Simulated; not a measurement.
Runs of the program on MgI2. Symmetry: P-3m1, No. 164, trigonal system. Conventional cell: a = 4.140 Å, b = 4.140 Å, c = 6.880 Å, α = 90.00°, β = 90.00°, γ = 120.00°. I (site symmetry 3m) is surrounded by 3 Mg at 2.94 Å. Around Mg (site symmetry -3m) lie 6 I at 2.94 Å.

```tsv
level	cutoff (eV)	gap on the mesh (eV)	pressure (GPa)	relaxed volume (Å³/atom)
PBE	420	3.63	0.0	40.16
PBEsol	420	3.55	0.0	34.65
RPBE	420	3.76	0.0	45.43
BLYP	420	(d)	0.0	(a)
LDA	420	3.36	0.0	32.09
revPBE	420	(c)	0.0	(b)
r2SCAN	500	4.24	0.0	36.28
```

Alike in all rows: task relaxation of cell and atoms; potentials or basis built-in PAW; no spin polarisation; cell relaxed; k mesh 8 × 8 × 4; smearing fermi-dirac 0.05 eV.

Fill in the values left out.

(a) 52.64; (b) 49.38; (c) 3.75; (d) 3.64.

Caveats: the plane-wave basis is chosen anew once the cell has moved, so the energies of steps on either side of that aren't comparable; spin-orbit coupling is left out, which moves the levels of the heavy elements; the PAW data sets come from PBE, with cores solved anew for the run's functional, which leaves a small shift of forces and pressure (some runs); the volume moved by over 15 % (some runs); this functional lacks dispersion, which binds the layers, so the pressure and a relaxed spacing across them are unreliable, and here the layers came unbound (some runs); this functional lacks dispersion, which binds the layers, so the pressure and a relaxed spacing across them are unreliable (some runs).

A k mesh can miss the band edges, and the runs leave out spin-orbit coupling on I.

Wall-clock times with 3 atoms in the input: LDA cell relaxation, 11 s; PBEsol cell relaxation, 14 s; PBE cell relaxation, 29 s; RPBE cell relaxation, 36 s; r2SCAN cell relaxation, 46 s; revPBE cell relaxation, 61 s; BLYP cell relaxation, 65 s. They ran on 2 threads of Arm Neoverse V2. Each time covers all that its run computed. The hosts were shared, so the times are rough. The program was a development build.
